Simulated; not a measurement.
# ZnPb2N2: a strain scan

This session takes ZnPb2N2 and sets out to strain the cell along the Voigt pattern (1, 0, 0, 0, 0, 0).

Method: DFT PBEsol, scalar-relativistic, plane waves, PAW.

**1. The system as given**

Symmetry: P-3m1, No. 164, trigonal system. The conventional cell has a = 3.674 Å, b = 3.674 Å, c = 9.267 Å, α = 90.00°, β = 90.00°, γ = 120.00°. Zn (site symmetry -3m) is surrounded by 2 N at 1.84 Å. Pb (site symmetry 3m) is surrounded by 3 N at 2.37 Å. N (site symmetry 3m) is surrounded by 1 Zn at 1.84 Å and 3 Pb at 2.37 Å.

As a file:

```cif
data_structure
_symmetry_space_group_name_H-M 'P-3m1'
_symmetry_Int_Tables_number 164
_cell_length_a 3.6736
_cell_length_b 3.6736
_cell_length_c 9.2672
_cell_angle_alpha 90.000
_cell_angle_beta 90.000
_cell_angle_gamma 120.000
_cell_volume 108.31
loop_
_atom_site_label
_atom_site_type_symbol
_atom_site_symmetry_multiplicity
_atom_site_Wyckoff_symbol
_atom_site_fract_x
_atom_site_fract_y
_atom_site_fract_z
_atom_site_occupancy
Zn1 Zn 1 b 0.00000 0.00000 0.50000 1
Pb1 Pb 2 d 0.66667 0.33333 0.18693 1
N1 N 2 c 0.00000 0.00000 0.69832 1
```

The structure comes from the Materials Project (structure only).

**2. Quick check of gap, pressure and forces**

The input, input.yaml:

```yaml
crystal:
  lattice:
    - [3.6736464919, 0.0, 0.0]
    - [-1.836823246, 3.1814711865, 0.0]
    - [0.0, 0.0, 9.2671568129]
  atoms:
    - { symbol: Zn, position: [0.0, 0.0, 0.5] }
    - { symbol: Pb, position: [0.66666667, 0.33333333, 0.186933] }
    - { symbol: Pb, position: [0.33333333, 0.66666667, 0.813067] }
    - { symbol: "N", position: [0.0, 0.0, 0.698319] }
    - { symbol: "N", position: [0.0, 0.0, 0.301681] }
basis:
  ecutwfc: 420
kpoints:
  mp_grid: { grid: [6, 6, 2] }
hamiltonian:
  xc: pbesol
scf:
  occupations: { method: gaussian, width: 0.1 }
output:
  forces: true
  stress: true
  eigenvalues: true
```

Started as:

```sh
dft run input.yaml --threads 1 --pin off --max-ram 1228MiB --backend cpu --events-out ev --progress --plain --runs-dir out
```

What it wrote (excerpt; [...] marks lines left out):

```text
Warning: RAYON_NUM_THREADS=1 ignored (pool sized by the plan → 1); use --threads N
[...]
Pseudopotentials: kind: paw
Pseudopotential: Zn, paw, valence charge 12, recommended cutoff 420 eV (normal), Zn.paw
Pseudopotential: Pb, paw, valence charge 14, recommended cutoff 420 eV (normal), Pb.paw
Pseudopotential: N, paw, valence charge 5, recommended cutoff 420 eV (normal), N.paw
Functional definition: PBEsol
[...]
Crystal: 5 atoms, lattice volume = 108.311 Å³
Basis set: ecut = 420 eV, 2107 PW (Γ), exchange–correlation on 50×50×128 points (8 copies of the dense FFT grid, shifted against one another)
Bands: 30, of which v1, the nominal top of the filled ones, is band 25 counted from 1 (24 counted from 0)
Symmetry: 12 space group operations
Space group: P-3m1 (ITA 164), of the structure as read, at distance tolerance 4.8e-5 Å
k-points: 14 of 72
[...]
SCF iter   1: F=—  HF=-27546.034145 eV  |F-HF|=—  |Δ(HF+E_count)|=         —  Δρ=1.00e-2  dr2=1.44e-1  ethr=1.77e-3  ⟨swp⟩=6.4  Hψ=1953  notcnv=0
[...]
SCF iter   8: F=-27546.009548 eV  HF=-27546.009548 eV  |F-HF|=4.10e-8  |Δ(HF+E_count)|=   3.91e-7  Δρ=6.74e-6  dr2=8.37e-8  ethr=2.00e-10  ⟨swp⟩=8.0  Hψ=2271  notcnv=0
[...]
SCF converged after 8 iterations
Free energy (F): -27546.009548 eV
[...]
E sigma→0 (E₀):  -27546.009548 eV
Entropy (-TS):   -0.000000 eV (-0.000 meV/atom)
Fermi energy:    7.649103 eV
[...]
--- Forces (eV/Å), atoms counted from 1 ---
  atom   1  Zn    -0.00000000    -0.00000000     0.00000000
  atom   2  Pb    -0.00000000     0.00000000     0.24540560
  atom   3  Pb     0.00000000    -0.00000000    -0.24540560
  atom   4  N      0.00000000     0.00000000    -0.17409869
  atom   5  N     -0.00000000    -0.00000000     0.17409869
[...]
--- Stress (GPa, compression-positive) ---
       -3.099671       0.000000      -0.000000
        0.000000      -3.099671      -0.000000
       -0.000000       0.000000      -4.534830
  P = ⅓ Tr σ = -3.5781 GPa (-35.781 kbar)
--- Band table (eV; the first three rows and the last of 14) ---
[...]
```

Run time: 3.5 s. Hardware: 1 thread of an x86-64 CPU, shared host; peak memory 0.43 GiB.

No relaxation comes first: the listed cell is the starting point.

**3. The undisturbed cell**

The input, input.yaml:

```yaml
crystal:
  lattice:
    - [3.6736464919, 0.0, 0.0]
    - [-1.836823246, 3.1814711865, 0.0]
    - [0.0, 0.0, 9.2671568129]
  atoms:
    - { symbol: Zn, position: [0.0, 0.0, 0.5] }
    - { symbol: Pb, position: [0.6666666667, 0.3333333333, 0.186933] }
    - { symbol: Pb, position: [0.3333333333, 0.6666666667, 0.813067] }
    - { symbol: "N", position: [0.0, 0.0, 0.698319] }
    - { symbol: "N", position: [0.0, 0.0, 0.301681] }
basis:
  ecutwfc: 420
kpoints:
  mp_grid: { grid: [9, 9, 4] }
hamiltonian:
  xc: pbesol
scf:
  occupations: { method: gaussian, width: 0.05 }
output:
  forces: true
  stress: true
  eigenvalues: true
```

Started as:

```sh
dft run input.yaml --threads 1 --pin off --max-ram 1228MiB --backend cpu --events-out ev --progress --plain --runs-dir out
```

What it wrote (excerpt; [...] marks lines left out):

```text
Warning: RAYON_NUM_THREADS=1 ignored (pool sized by the plan → 1); use --threads N
[...]
Pseudopotentials: kind: paw
Pseudopotential: Zn, paw, valence charge 12, recommended cutoff 420 eV (normal), Zn.paw
Pseudopotential: Pb, paw, valence charge 14, recommended cutoff 420 eV (normal), Pb.paw
Pseudopotential: N, paw, valence charge 5, recommended cutoff 420 eV (normal), N.paw
Functional definition: PBEsol
[...]
Crystal: 5 atoms, lattice volume = 108.311 Å³
Basis set: ecut = 420 eV, 2107 PW (Γ), exchange–correlation on 50×50×128 points (8 copies of the dense FFT grid, shifted against one another)
Bands: 30, of which v1, the nominal top of the filled ones, is band 25 counted from 1 (24 counted from 0)
Symmetry: 12 space group operations
Space group: P-3m1 (ITA 164), of the structure as read, at distance tolerance 4.8e-5 Å
k-points: 43 of 324
[...]
SCF iter   1: F=—  HF=-27546.035094 eV  |F-HF|=—  |Δ(HF+E_count)|=         —  Δρ=1.01e-2  dr2=1.48e-1  ethr=1.77e-3  ⟨swp⟩=7.0  Hψ=6101  notcnv=0
[...]
SCF iter   9: F=-27546.010183 eV  HF=-27546.010183 eV  |F-HF|=6.22e-10  |Δ(HF+E_count)|=  7.75e-10  Δρ=2.06e-6  dr2=7.09e-9  ethr=2.00e-10  ⟨swp⟩=4.6  Hψ=4463  notcnv=0
[...]
SCF converged after 9 iterations
Free energy (F): -27546.010183 eV
[...]
E sigma→0 (E₀):  -27546.010183 eV
Fermi energy:    7.619276 eV
[...]
--- Forces (eV/Å), atoms counted from 1 ---
  atom   1  Zn     0.00000000    -0.00000000     0.00000000
  atom   2  Pb    -0.00000000     0.00000000     0.24332369
  atom   3  Pb     0.00000000    -0.00000000    -0.24332369
  atom   4  N     -0.00000000     0.00000000    -0.18077784
  atom   5  N      0.00000000    -0.00000000     0.18077784
[...]
--- Stress (GPa, compression-positive) ---
       -3.076396       0.000000      -0.000000
        0.000000      -3.076396       0.000000
       -0.000000       0.000000      -4.447928
  P = ⅓ Tr σ = -3.5336 GPa (-35.336 kbar)
--- Band table (eV; the first three rows and the last of 43) ---
[... band rows left out ...]
[...]
```

Run time: 8.2 s. Hardware: 1 thread of an x86-64 CPU, shared host; peak memory 0.48 GiB.

The reference gives a free energy of -27546.0102 eV, pressure -3.53 GPa, largest force 0.243 eV/Å and gap on the mesh 0.67 eV.

**4. Changing settings: n_extra_bands 4, lower_state_search light**

input.yaml, as its differences from that of step 3:

```diff
@@ -19,5 +19,7 @@
   occupations: { method: gaussian, width: 0.05 }
+  n_extra_bands: 4
+  lower_state_search: light
 output:
   forces: true
+  eigenvalues: true
   stress: true
-  eigenvalues: true
```

Started as:

```sh
dft run input.yaml --threads 1 --pin off --max-ram 1228MiB --backend cpu --events-out ev --progress --plain --runs-dir out
```

What it wrote (excerpt; [...] marks lines left out):

```text
Warning: RAYON_NUM_THREADS=1 ignored (pool sized by the plan → 1); use --threads N
scf.n_extra_bands = 4 over 25 filled bands (N_el = 50.0): the run solves 29 bands
[...]
Pseudopotentials: kind: paw
Pseudopotential: Zn, paw, valence charge 12, recommended cutoff 420 eV (normal), Zn.paw
Pseudopotential: Pb, paw, valence charge 14, recommended cutoff 420 eV (normal), Pb.paw
Pseudopotential: N, paw, valence charge 5, recommended cutoff 420 eV (normal), N.paw
Functional definition: PBEsol
[...]
Crystal: 5 atoms, lattice volume = 108.311 Å³
Basis set: ecut = 420 eV, 2107 PW (Γ), exchange–correlation on 50×50×128 points (8 copies of the dense FFT grid, shifted against one another)
Bands: 29, of which v1, the nominal top of the filled ones, is band 25 counted from 1 (24 counted from 0)
Symmetry: 12 space group operations
Space group: P-3m1 (ITA 164), of the structure as read, at distance tolerance 4.8e-5 Å
[...]
SCF iter   1: F=—  HF=-27546.034984 eV  |F-HF|=—  |Δ(HF+E_count)|=         —  Δρ=1.01e-2  dr2=1.46e-1  ethr=1.77e-3  ⟨swp⟩=7.0  Hψ=5882  notcnv=0
[...]
SCF iter   8: F=-27546.010183 eV  HF=-27546.010183 eV  |F-HF|=4.09e-8  |Δ(HF+E_count)|=   3.92e-7  Δρ=6.88e-6  dr2=8.77e-8  ethr=2.00e-10  ⟨swp⟩=3.9  Hψ=6025  notcnv=0
[...]
SCF converged after 8 iterations
Free energy (F): -27546.010183 eV
[...]
E sigma→0 (E₀):  -27546.010183 eV
Fermi energy:    7.619259 eV
[...]
--- Forces (eV/Å), atoms counted from 1 ---
  atom   1  Zn     0.00000000    -0.00000000     0.00000000
  atom   2  Pb    -0.00000000     0.00000000     0.24335801
  atom   3  Pb     0.00000000    -0.00000000    -0.24335801
  atom   4  N      0.00000000     0.00000000    -0.18070223
  atom   5  N      0.00000000    -0.00000000     0.18070223
[...]
--- Stress (GPa, compression-positive) ---
       -3.076541       0.000000      -0.000000
        0.000000      -3.076541       0.000000
       -0.000000       0.000000      -4.447730
  P = ⅓ Tr σ = -3.5336 GPa (-35.336 kbar)
--- Band table (eV; the first three rows and the last of 43) ---
[... band rows left out ...]
[...]
```

It took 8.8 s on 1 thread of an x86-64 CPU, shared host; peak memory 0.49 GiB.

```csv
run,ending,energy change,pressure (GPa),gap (eV),force (eV/Å),cycles,time
step 3,converged,0,-3.5,0.67,0.24,9,8.2 s
variant,converged,0.0 meV/atom,-3.5,0.67,0.24,8,8.8 s
```

The changed input (band count and search for lower states) leaves the energy the same to the digits printed. Cost: 8 SCF cycles against 9.

**5. Next: a strain scan**

The cell is strained by ε times the Voigt pattern (1, 0, 0, 0, 0, 0) (xx, yy, zz, yz, xz, xy; engineering shear), with fractional coordinates fixed (clamped ions). The stress on the pattern is the sum of the stress components weighted by it, tension positive.

**6. ε = -0.1000**

input.yaml, as its differences from that of step 3:

```diff
@@ -2,4 +2,4 @@
   lattice:
-    - [3.6736464919, 0.0, 0.0]
-    - [-1.836823246, 3.1814711865, 0.0]
+    - [3.3062818427, 0.0, 0.0]
+    - [-1.6531409214, 3.1814711865, 0.0]
     - [0.0, 0.0, 9.2671568129]
```

Started as:

```sh
dft run input.yaml --threads 1 --pin off --max-ram 1228MiB --backend cpu --events-out ev --progress --plain --runs-dir out
```

What it wrote (excerpt; [...] marks lines left out):

```text
Warning: RAYON_NUM_THREADS=1 ignored (pool sized by the plan → 1); use --threads N
[...]
Pseudopotentials: kind: paw
Pseudopotential: Zn, paw, valence charge 12, recommended cutoff 420 eV (normal), Zn.paw
Pseudopotential: Pb, paw, valence charge 14, recommended cutoff 420 eV (normal), Pb.paw
Pseudopotential: N, paw, valence charge 5, recommended cutoff 420 eV (normal), N.paw
Functional definition: PBEsol
[...]
Crystal: 5 atoms, lattice volume = 97.480 Å³
Basis set: ecut = 420 eV, 1893 PW (Γ), exchange–correlation on 48×48×128 points (8 copies of the dense FFT grid, shifted against one another)
Bands: 30, of which v1, the nominal top of the filled ones, is band 25 counted from 1 (24 counted from 0)
Symmetry: 4 space group operations
Space group: C2/m (ITA 12), of the structure as read, at distance tolerance 4.6e-5 Å
k-points: 95 of 324
[...]
SCF iter   1: F=—  HF=-27545.845410 eV  |F-HF|=—  |Δ(HF+E_count)|=         —  Δρ=9.44e-3  dr2=8.75e-2  ethr=1.77e-3  ⟨swp⟩=7.4  Hψ=13788  notcnv=0
[...]
SCF iter   7: F=-27545.826153 eV  HF=-27545.826153 eV  |F-HF|=2.35e-8  |Δ(HF+E_count)|=   7.37e-7  Δρ=6.70e-6  dr2=5.40e-8  ethr=2.00e-10  ⟨swp⟩=4.7  Hψ=14056  notcnv=0
[...]
SCF converged after 7 iterations
Free energy (F): -27545.826153 eV
[...]
E sigma→0 (E₀):  -27545.826153 eV
Fermi energy:    9.114028 eV
[...]
--- Forces (eV/Å), atoms counted from 1 ---
  atom   1  Zn     0.00000000     0.00000000     0.00000000
  atom   2  Pb    -0.00000000     0.37285932    -0.61468031
  atom   3  Pb     0.00000000    -0.37285932     0.61468031
  atom   4  N     -0.00000000     0.41996317    -1.05856311
  atom   5  N      0.00000000    -0.41996317     1.05856311
[...]
--- Stress (GPa, compression-positive) ---
       10.328651       0.000000       0.000000
        0.000000       1.381279      -1.892444
        0.000000      -1.892446      -0.437620
  P = ⅓ Tr σ = 3.7574 GPa (37.574 kbar)
--- Band table (eV; the first three rows and the last of 95) ---
[... band rows left out ...]
[...]
```

Run time: 16 s. Hardware: 1 thread of an x86-64 CPU, shared host; peak memory 0.56 GiB.

(Part 1 of 2 ends here.)
